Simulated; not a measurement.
# CH₃BClNOS: a spread of methods and bases

How do the results and run time of CH₃BClNOS respond when the settings are drawn wide?

Method: the settings change from run to run; program: unnamed code, Gaussian basis.

### Step 1. The relaxed structure

The structure was relaxed beforehand with PBE0-D4 in a triple-zeta def2 set.

SMILES `NB(Cl)OC=S`, 9 atoms, charge 0, spin multiplicity 1.

Atoms are counted from 1 here; the program's logs count them from 0.

Bond lengths: N1–B2 1.385 Å, N1–H7 1.004 Å, N1–H8 1.006 Å, B2–Cl3 1.769 Å, B2–O4 1.387 Å, O4–C5 1.335 Å, C5–S6 1.605 Å, C5–H9 1.091 Å. Angles: B2–N1–H7 122.9°, B2–N1–H8 121.6°, H7–N1–H8 115.5°, N1–B2–Cl3 120.7°, N1–B2–O4 117.4°, Cl3–B2–O4 121.9°, B2–O4–C5 125.9°, O4–C5–S6 123.4°, O4–C5–H9 113.8°, S6–C5–H9 122.9°.

### Step 2. B97M-V/aug-cc-pVTZ

This run has multiplicity 3.

Input file in.yaml:

```yaml
crystal:
  periodic: [false, false, false]
  atoms:
    - {symbol: N, position_ang: [0.272686, -1.739713, -0.551249]}
    - {symbol: B, position_ang: [0.102579, -0.595129, 0.209713]}
    - {symbol: Cl, position_ang: [0.130659, -0.674245, 1.976276]}
    - {symbol: O, position_ang: [-0.088283, 0.599425, -0.468107]}
    - {symbol: C, position_ang: [-0.267425, 1.797534, 0.091656]}
    - {symbol: S, position_ang: [-0.484418, 3.144501, -0.754548]}
    - {symbol: H, position_ang: [0.416450, -2.646719, -0.146630]}
    - {symbol: H, position_ang: [0.259316, -1.711469, -1.556465]}
    - {symbol: H, position_ang: [-0.253062, 1.779516, 1.182354]}
basis:
  gaussian: {orbitals: aug-cc-pVTZ}
magnetization: {spin_polarized: true, initial_magnetization: 2}
hamiltonian: {xc: {name: B97M-V}}
```

Launch:

```console
dft run in.yaml --threads 4 --pin off --events-out ev --progress --plain --max-ram 10444MiB
```

Log (excerpt; [...] marks lines left out):

```text
Functional definition: B97M-V
  name "B97M-V"
  cite "Mardirossian & Head-Gordon, J. Chem. Phys. 142, 074111 (2015) doi:10.1063/1.4907719"
  cite "Becke, J. Chem. Phys. 107, 8554 (1997) doi:10.1063/1.475007"
  cite "Vydrov & Van Voorhis, J. Chem. Phys. 133, 244103 (2010) doi:10.1063/1.3521275"
  # Of w^i u^j: cxij and so on, Table III.
[...]
  gx(w, u) = cx00 + cx01*u + cx02*u^2 + (cx10 + cx11*u)*w
  gss(w, u) = css00 + css02*u^2 + css10*w + (css32*w^3 + css42*w^4)*u^2
  gos(w, u) = cos00 + cos01*u + cos03*u^3 + cos10*w + cos32*w^3*u^2
[...]
      + integral(e_c_pw_mod_opposite_spin*gos(b97_w_opposite, b97_u_opposite)) + vv10(b, c)
1729 factors; their error is unknown
[...]
mean field -28654.35838174 eV, -1053.0282479072 hartree, gradient 1.4e-5 eV, S^2 2.008231; 3 other end points of the search recorded, 0 dependent functions left out
reference -28654.35848675 eV, -1053.0282517662 hartree; 32, 30 occupied and 321, 323 virtual orbitals, 1729 factors
Total energy: -28654.35848675 eV, -1053.0282517662 hartree
```

It took 19 s on 4 threads of Intel Xeon 6975P-C, shared host; peak memory 1.1 GiB.

⟨S²⟩ 2.008.

### Step 3. LC-wPBE/cc-pVDZ

Options: unrestricted orbitals, density fitting with cc-pVTZ-jkfit, high accuracy.

Edit in.yaml of step 2 so:

```diff
@@ -13,4 +13,5 @@
 basis:
-  gaussian: {orbitals: aug-cc-pVTZ}
-magnetization: {spin_polarized: true, initial_magnetization: 2}
-hamiltonian: {xc: {name: B97M-V}}
+  gaussian: {orbitals: cc-pVDZ, fitting: {mean_field: cc-pVTZ-jkfit}}
+magnetization: {spin_polarized: true, initial_magnetization: 0}
+hamiltonian: {xc: {name: LC-wPBE}}
+accuracy: high
```

Launched as before.

Log (excerpt; [...] marks lines left out):

```text
Functional definition: LC-wPBE
  name "LC-wPBE"
  cite "Vydrov & Scuseria, J. Chem. Phys. 125, 234109 (2006) doi:10.1063/1.2409292"
  cite "Heyd & Scuseria, J. Chem. Phys. 120, 7274 (2004) doi:10.1063/1.1668634"
  cite "Ernzerhof & Perdew, J. Chem. Phys. 109, 3313 (1998) doi:10.1063/1.476928"
  cite "Perdew, Burke & Ernzerhof, Phys. Rev. Lett. 77, 3865 (1996) doi:10.1103/PhysRevLett.77.3865"
  parent pbe
[...]
648 factors; integrals over basis functions are off by at most 1.1e-1 eV
648 factors; integrals over basis functions are off by at most 2.5e-6 eV
[...]
mean field -28650.55730324 eV, -1052.8885608489 hartree, gradient 3.0e-8 eV, S^2 0.000000; 1 other end points of the search recorded, 0 dependent functions left out
reference -28650.55730324 eV, -1052.8885608489 hartree; 31, 31 occupied and 76, 76 virtual orbitals, 648 factors
Total energy: -28650.55730324 eV, -1052.8885608489 hartree
```

Wall time 2.7 s (4 threads of Intel Xeon 6975P-C, shared host).

⟨S²⟩ 0.000.

### Step 4. B3LYP/6-31G*

Options: a grid of angular degree 23.

Edit in.yaml of step 3 so:

```diff
@@ -13,5 +13,3 @@
 basis:
-  gaussian: {orbitals: cc-pVDZ, fitting: {mean_field: cc-pVTZ-jkfit}}
-magnetization: {spin_polarized: true, initial_magnetization: 0}
-hamiltonian: {xc: {name: LC-wPBE}}
-accuracy: high
+  gaussian: {orbitals: "6-31G*", final_grid: {core_spheres: 8, valence_spheres: 7, degree: 23}}
+hamiltonian: {xc: {name: B3LYP}}
```

Launched as before.

Log (excerpt; [...] marks lines left out):

```text
Functional definition: B3LYP
  name "B3LYP"
  cite "Stephens, Devlin, Chabalowski & Frisch, J. Phys. Chem. 98, 11623 (1994) doi:10.1021/j100096a001"
  cite "Becke, Phys. Rev. A 38, 3098 (1988) doi:10.1103/PhysRevA.38.3098"
  cite "Lee, Yang & Parr, Phys. Rev. B 37, 785 (1988) doi:10.1103/PhysRevB.37.785"
  cite "Vosko, Wilk & Nusair, Can. J. Phys. 58, 1200 (1980) doi:10.1139/p80-159"
[...]
975 factors; integrals over basis functions are off by at most 1.2e-3 eV
[...]
mean field -28660.20276937 eV, -1053.2430251913 hartree, gradient 3.4e-5 eV, S^2 0.000000; 0 other end points of the search recorded, 0 dependent functions left out
reference -28660.20299071 eV, -1053.2430333252 hartree; 31, 31 occupied and 73, 73 virtual orbitals, 975 factors
Total energy: -28660.20299071 eV, -1053.2430333252 hartree
```

Wall time 0.5 s (4 threads of Intel Xeon 6975P-C, shared host).

### Step 5. r2SCANh/def2-TZVP

Set apart from the defaults: multiplicity 3, D3(BJ) dispersion.

Edit in.yaml of step 4 so:

```diff
@@ -13,3 +13,5 @@
 basis:
-  gaussian: {orbitals: "6-31G*", final_grid: {core_spheres: 8, valence_spheres: 7, degree: 23}}
-hamiltonian: {xc: {name: B3LYP}}
+  gaussian: {orbitals: def2-TZVP}
+magnetization: {spin_polarized: true, initial_magnetization: 2}
+hamiltonian: {xc: {name: r2SCANh}, dispersion: d3bj}
+output: {forces: true}
```

Launched as before.

Log (excerpt; [...] marks lines left out):

```text
Warning: the engine holds no damping parameters fitted to this dispersion correction and functional, so the run takes those fitted to r2scanh beside the three-body term, which d3bj leaves out (hamiltonian.dispersion, under Limitations)
Functional definition: r2SCANh
  name "r2SCANh"
  cite "Bursch, Neugebauer, Ehlert & Grimme, J. Chem. Phys. 156, 134105 (2022) doi:10.1063/5.0086040"
  cite "Furness, Kaplan, Ning, Perdew & Sun, J. Phys. Chem. Lett. 11, 8208 (2020) doi:10.1021/acs.jpclett.0c02405"
  cite "Furness, Kaplan, Ning, Perdew & Sun, J. Phys. Chem. Lett. 11, 9248 (2020) doi:10.1021/acs.jpclett.0c03077"
  parent r2scan
[...]
1304 factors; their error is unknown
[...]
mean field -28656.01321377 eV, -1053.0890618626 hartree, gradient 2.7e-5 eV, S^2 2.013235; 2 other end points of the search recorded, 0 dependent functions left out
[...]
reference -28656.01322594 eV, -1053.0890623099 hartree; 32, 30 occupied and 184, 186 virtual orbitals, 1304 factors
Total energy: -28656.08137425 eV, -1053.0915667142 hartree
Atom 0 at     0.272686    -1.739713    -0.551249 Å, force     0.060773    -0.401689    -0.149639 eV/Å
Atom 1 at     0.102579    -0.595129     0.209713 Å, force    -0.129657     0.807575    -0.462843 eV/Å
Atom 2 at     0.130659    -0.674245     1.976276 Å, force    -0.008481     0.062815     0.100013 eV/Å
Atom 3 at    -0.088283     0.599425    -0.468107 Å, force     0.248374    -1.651989    -0.640125 eV/Å
Atom 4 at    -0.267425     1.797534     0.091656 Å, force     0.367225    -2.170097     3.041547 eV/Å
Atom 5 at    -0.484418     3.144501    -0.754548 Å, force    -0.444273     2.753100    -1.799518 eV/Å
Atom 6 at     0.416450    -2.646719    -0.146630 Å, force    -0.011304     0.069604    -0.055122 eV/Å
Atom 7 at     0.259316    -1.711469    -1.556465 Å, force     0.002362    -0.009822     0.092246 eV/Å
Atom 8 at    -0.253062     1.779516     1.182354 Å, force    -0.085018     0.540503    -0.126560 eV/Å
Dipole moment:     0.055484    -0.368026    -0.183001 e Å
```

Run time: 7 s. Hardware: 4 threads of Intel Xeon 6975P-C, shared host; peak memory 0.84 GiB.

Largest force 3.754 eV/Å, dipole 1.99 D, ⟨S²⟩ 2.013.

### Step 6. B2GP-PLYP/STO-3G

Edit in.yaml of step 5 so:

```diff
@@ -13,5 +13,3 @@
 basis:
-  gaussian: {orbitals: def2-TZVP}
-magnetization: {spin_polarized: true, initial_magnetization: 2}
-hamiltonian: {xc: {name: r2SCANh}, dispersion: d3bj}
-output: {forces: true}
+  gaussian: {orbitals: STO-3G}
+hamiltonian: {xc: {name: B2GP-PLYP}}
```

The command is unchanged.

Log (excerpt; [...] marks lines left out):

```text
Functional definition: B2GP-PLYP
  name "B2GP-PLYP"
  cite "Karton, Tarnopolsky, Lamère, Schatz & Martin, J. Phys. Chem. A 112, 12868 (2008) doi:10.1021/jp801805p"
  cite "Becke, Phys. Rev. A 38, 3098 (1988) doi:10.1103/PhysRevA.38.3098"
  cite "Lee, Yang & Parr, Phys. Rev. B 37, 785 (1988) doi:10.1103/PhysRevB.37.785"
[...]
521 factors; integrals over basis functions are off by at most 1.0e-4 eV
[...]
mean field -28310.44770194 eV, -1040.3897635358 hartree, gradient 1.7e-6 eV, S^2 0.000000; 0 other end points of the search recorded, 0 dependent functions left out; unrestricted orbitals would lower it
14 core orbitals not correlated: weight in the atoms' cores, before any rotation towards them, 1.000 or more for the frozen orbitals, at most 0.000 for the correlated occupied ones
reference -28310.44779762 eV, -1040.3897670517 hartree; 17, 17 occupied and 10, 10 virtual orbitals, 521 factors
second order -7.96537202 eV of doubles, -0.00000000 eV of singles
Total energy: -28313.31533154 eV, -1040.4951469798 hartree
```

Wall time 0.35 s (4 threads of Intel Xeon 6975P-C, shared host).

### Step 7. CCSD(T)/def2-mTZVPP

Set apart from the defaults: coordinates scaled by 0.92, the search for lower states set to light.

Input file in.yaml:

```yaml
crystal:
  periodic: [false, false, false]
  atoms:
    - {symbol: N, position_ang: [0.250871, -1.600536, -0.507149]}
    - {symbol: B, position_ang: [0.094373, -0.547518, 0.192936]}
    - {symbol: Cl, position_ang: [0.120206, -0.620305, 1.818174]}
    - {symbol: O, position_ang: [-0.081221, 0.551471, -0.430658]}
    - {symbol: C, position_ang: [-0.246031, 1.653731, 0.084323]}
    - {symbol: S, position_ang: [-0.445664, 2.892941, -0.694184]}
    - {symbol: H, position_ang: [0.383134, -2.434982, -0.134900]}
    - {symbol: H, position_ang: [0.238571, -1.574552, -1.431948]}
    - {symbol: H, position_ang: [-0.232817, 1.637155, 1.087766]}
basis:
  gaussian: {orbitals: def2-mTZVPP}
hamiltonian: {xc: {name: HF}}
correlation: {method: ccsd_t}
scf: {lower_state_search: light}
```

The command is unchanged.

Log (excerpt; [...] marks lines left out):

```text
Functional definition: HF
  name "HF"
  cite "Fock, Z. Phys. 61, 126 (1930) doi:10.1007/BF01340294"
  parent pbe
[...]
1402 factors; integrals over basis functions are off by at most 1.3e-3 eV
[...]
mean field -28592.64022465 eV, -1050.7601474683 hartree, gradient 3.2e-6 eV, S^2 0.000000; 0 other end points of the search recorded, 0 dependent functions left out
14 core orbitals not correlated: weight in the atoms' cores, before any rotation towards them, 1.000 or more for the frozen orbitals, at most 0.000 for the correlated occupied ones
reference -28592.64022465 eV, -1050.7601474683 hartree; 17, 17 occupied and 124, 124 virtual orbitals, 1402 factors
second order -24.25098475 eV of doubles, -0.00000000 eV of singles
cycle   1  -24.60373752 eV  change   -3.5e-1 eV  update   1.1e-1
[...]
cycle  10  -25.25706359 eV  change   -1.1e-6 eV  update   1.4e-5
perturbative correction -0.94171928 eV, -0.0346075454 hartree
Total energy: -28618.83900752 eV, -1051.7229349806 hartree
```

Run time: 7.5 s. Hardware: 4 threads of Intel Xeon 6975P-C, shared host; peak memory 1.3 GiB.

T1 0.012.

### Step 8. revPBE0/6-31G

Options: multiplicity 3, finite nuclei.

Input file in.yaml:

```yaml
crystal:
  periodic: [false, false, false]
  atoms:
    - {symbol: N, position_ang: [0.272686, -1.739713, -0.551249]}
    - {symbol: B, position_ang: [0.102579, -0.595129, 0.209713]}
    - {symbol: Cl, position_ang: [0.130659, -0.674245, 1.976276]}
    - {symbol: O, position_ang: [-0.088283, 0.599425, -0.468107]}
    - {symbol: C, position_ang: [-0.267425, 1.797534, 0.091656]}
    - {symbol: S, position_ang: [-0.484418, 3.144501, -0.754548]}
    - {symbol: H, position_ang: [0.416450, -2.646719, -0.146630]}
    - {symbol: H, position_ang: [0.259316, -1.711469, -1.556465]}
    - {symbol: H, position_ang: [-0.253062, 1.779516, 1.182354]}
basis:
  gaussian: {orbitals: 6-31G, nuclear_model: gaussian}
magnetization: {spin_polarized: true, initial_magnetization: 2}
hamiltonian: {xc: {name: revPBE0}}
output: {forces: true}
```

Same command.

Log (excerpt; [...] marks lines left out):

```text
Functional definition: revPBE0
  name "revPBE0"
  cite "Zhang & Yang, Phys. Rev. Lett. 80, 890 (1998) doi:10.1103/PhysRevLett.80.890"
  cite "Adamo & Barone, J. Chem. Phys. 110, 6158 (1999) doi:10.1063/1.478522"
  cite "Perdew, Burke & Ernzerhof, Phys. Rev. Lett. 77, 3865 (1996) doi:10.1103/PhysRevLett.77.3865"
[...]
836 factors; integrals over basis functions are off by at most 2.5e-4 eV
[...]
mean field -28647.38040144 eV, -1052.7718118610 hartree, gradient 1.2e-5 eV, S^2 2.003550; 2 other end points of the search recorded, 0 dependent functions left out
[...]
reference -28647.38043175 eV, -1052.7718129749 hartree; 32, 30 occupied and 36, 38 virtual orbitals, 836 factors
Total energy: -28647.38043175 eV, -1052.7718129749 hartree
Atom 0 at     0.272686    -1.739713    -0.551249 Å, force     0.090167    -0.595867    -0.215458 eV/Å
Atom 1 at     0.102579    -0.595129     0.209713 Å, force    -0.032886     0.134433    -1.246218 eV/Å
Atom 2 at     0.130659    -0.674245     1.976276 Å, force     0.017173    -0.033853     1.294884 eV/Å
Atom 3 at    -0.088283     0.599425    -0.468107 Å, force     0.282141    -1.905045    -1.173945 eV/Å
Atom 4 at    -0.267425     1.797534     0.091656 Å, force     0.555748    -3.269805     4.786973 eV/Å
Atom 5 at    -0.484418     3.144501    -0.754548 Å, force    -0.824652     5.115148    -3.270414 eV/Å
Atom 6 at     0.416450    -2.646719    -0.146630 Å, force     0.021273    -0.135749     0.038258 eV/Å
Atom 7 at     0.259316    -1.711469    -1.556465 Å, force    -0.011046     0.066687    -0.085282 eV/Å
Atom 8 at    -0.253062     1.779516     1.182354 Å, force    -0.097920     0.624050    -0.128798 eV/Å
Dipole moment:     0.055971    -0.373043    -0.229744 e Å
```

It took 1.1 s on 4 threads of Intel Xeon 6975P-C, shared host.

Largest force 6.127 eV/Å, dipole 2.12 D, ⟨S²⟩ 2.004.

### Step 9. r2SCAN0/6-31G*

This run has D4 dispersion.

Edit in.yaml of step 8 so:

```diff
@@ -13,5 +13,4 @@
 basis:
-  gaussian: {orbitals: 6-31G, nuclear_model: gaussian}
-magnetization: {spin_polarized: true, initial_magnetization: 2}
-hamiltonian: {xc: {name: revPBE0}}
+  gaussian: {orbitals: "6-31G*"}
+hamiltonian: {xc: {name: r2SCAN0}, dispersion: d4}
 output: {forces: true}
```

The command is unchanged.

Log (excerpt; [...] marks lines left out):

```text
Functional definition: r2SCAN0
  name "r2SCAN0"
  cite "Bursch, Neugebauer, Ehlert & Grimme, J. Chem. Phys. 156, 134105 (2022) doi:10.1063/5.0086040"
  cite "Furness, Kaplan, Ning, Perdew & Sun, J. Phys. Chem. Lett. 11, 8208 (2020) doi:10.1021/acs.jpclett.0c02405"
  cite "Furness, Kaplan, Ning, Perdew & Sun, J. Phys. Chem. Lett. 11, 9248 (2020) doi:10.1021/acs.jpclett.0c03077"
  parent r2scan
[...]
975 factors; integrals over basis functions are off by at most 1.2e-3 eV
[...]
mean field -28654.02806637 eV, -1053.0161090414 hartree, gradient 2.8e-5 eV, S^2 0.000000; 0 other end points of the search recorded, 0 dependent functions left out
[...]
reference -28654.02807302 eV, -1053.0161092857 hartree; 31, 31 occupied and 73, 73 virtual orbitals, 975 factors
Total energy: -28654.09682874 eV, -1053.0186360116 hartree
Atom 0 at     0.272686    -1.739713    -0.551249 Å, force    -0.001750     0.013670     0.043272 eV/Å
Atom 1 at     0.102579    -0.595129     0.209713 Å, force    -0.004479     0.019571    -0.155977 eV/Å
Atom 2 at     0.130659    -0.674245     1.976276 Å, force     0.003223    -0.016698     0.058631 eV/Å
Atom 3 at    -0.088283     0.599425    -0.468107 Å, force     0.007973    -0.046712     0.070074 eV/Å
Atom 4 at    -0.267425     1.797534     0.091656 Å, force     0.029138    -0.174950     0.200153 eV/Å
Atom 5 at    -0.484418     3.144501    -0.754548 Å, force    -0.030995     0.191437    -0.144151 eV/Å
Atom 6 at     0.416450    -2.646719    -0.146630 Å, force    -0.000424     0.001451    -0.023291 eV/Å
Atom 7 at     0.259316    -1.711469    -1.556465 Å, force    -0.001679     0.012087     0.027322 eV/Å
Atom 8 at    -0.253062     1.779516     1.182354 Å, force    -0.001008     0.000145    -0.076033 eV/Å
Dipole moment:     0.127555    -0.824605    -0.044968 e Å
```

It took 1.4 s on 4 threads of Intel Xeon 6975P-C, shared host.

Largest force 0.267 eV/Å, dipole 4.01 D.

### Step 10. rPW86-PBE/def2-SVPD

Set apart from the defaults: charge -1, multiplicity 2, a point charge of 0.50 e beside it, D3(BJ) dispersion, high accuracy.

Edit in.yaml of step 9 so:

```diff
@@ -13,4 +13,7 @@
 basis:
-  gaussian: {orbitals: "6-31G*"}
-hamiltonian: {xc: {name: r2SCAN0}, dispersion: d4}
+  gaussian: {orbitals: def2-SVPD, point_charges: [{charge: 0.50, position_ang: [4.515, -0.368, 0.252]}]}
+total_charge: -1
+magnetization: {spin_polarized: true, initial_magnetization: 1}
+hamiltonian: {xc: {name: rPW86-PBE}, dispersion: d3bj}
+accuracy: high
 output: {forces: true}
```

Launched as before.

Log (excerpt; [...] marks lines left out):

```text
Functional definition: rPW86-PBE
  name "rPW86-PBE"
  cite "Murray, Lee & Langreth, J. Chem. Theory Comput. 5, 2754 (2009) doi:10.1021/ct900365q"
  cite "Perdew, Burke & Ernzerhof, Phys. Rev. Lett. 77, 3865 (1996) doi:10.1103/PhysRevLett.77.3865"
  parent pbe
[...]
3181 factors; integrals over basis functions are off by at most 4.0e-9 eV
[...]
mean field -28682.24903217 eV, -1054.0532104055 hartree, gradient 2.9e-8 eV, S^2 0.752562; 5 other end points of the search recorded, 0 dependent functions left out
[...]
reference -28682.24904381 eV, -1054.0532108333 hartree; 32, 31 occupied and 129, 130 virtual orbitals, 3181 factors
Total energy: -28682.47415795 eV, -1054.0614836252 hartree
Atom 0 at     0.272686    -1.739713    -0.551249 Å, force     0.334057    -0.658617    -0.152339 eV/Å
Atom 1 at     0.102579    -0.595129     0.209713 Å, force    -0.425267     1.143372    -0.627113 eV/Å
Atom 2 at     0.130659    -0.674245     1.976276 Å, force     0.185060    -0.132005     0.842087 eV/Å
Atom 3 at    -0.088283     0.599425    -0.468107 Å, force     0.295604    -2.135345    -0.395138 eV/Å
Atom 4 at    -0.267425     1.797534     0.091656 Å, force     0.483446    -0.186120     1.902308 eV/Å
Atom 5 at    -0.484418     3.144501    -0.754548 Å, force    -0.485563     2.464099    -1.584593 eV/Å
Atom 6 at     0.416450    -2.646719    -0.146630 Å, force     0.089613    -0.495349     0.153626 eV/Å
Atom 7 at     0.259316    -1.711469    -1.556465 Å, force    -0.017777     0.016962    -0.540940 eV/Å
Atom 8 at    -0.253062     1.779516     1.182354 Å, force    -0.123453    -0.016183     0.396060 eV/Å
Dipole moment:    -0.398604    -0.706771     0.254470 e Å
```

It took 27 s on 4 threads of Intel Xeon 6975P-C, shared host; peak memory 1.1 GiB.

Largest force 2.970 eV/Å, ⟨S²⟩ 0.753.

### Step 11. The runs in one table

```
              level  charge  multiplicity               geometry  functions  energy (eV)    time
 B97M-V/aug-cc-pVTZ       0             3                relaxed        353   -28654.358    19 s
    LC-wPBE/cc-pVDZ       0             1                relaxed        107   -28650.557   2.7 s
       B3LYP/6-31G*       0             1                relaxed        104   -28660.203   0.5 s
  r2SCANh/def2-TZVP       0             3                relaxed        216   -28656.081     7 s
   B2GP-PLYP/STO-3G       0             1                relaxed         41   -28313.315  0.35 s
CCSD(T)/def2-mTZVPP       0             1                 scaled        155   -28618.839   7.5 s
      revPBE0/6-31G       0             3                relaxed         68   -28647.380   1.1 s
     r2SCAN0/6-31G*       0             1                relaxed        104   -28654.097   1.4 s
rPW86-PBE/def2-SVPD      -1             2  relaxed, point charge        161   -28682.474    27 s
```

### Step 12. Summary of results

| quantity | value |
| --- | --- |
| runs | 9 |
| quickest | B2GP-PLYP/STO-3G, 0.35 s |
| slowest | rPW86-PBE/def2-SVPD, 27 s |
| spread of total energies, same state and geometry | 346.9 eV |

**Reading.** Run time spans a factor of 77, from B2GP-PLYP/STO-3G to rPW86-PBE/def2-SVPD. The jobs differ in tasks and options as well as level. The totals spread over 347 eV; they can't be compared across methods or bases. At the PBE0-D4/def2-TZVP geometry and in the same state, runs without warnings or point charges leave forces up to 0.27 eV/Å (r2SCAN0/6-31G*).
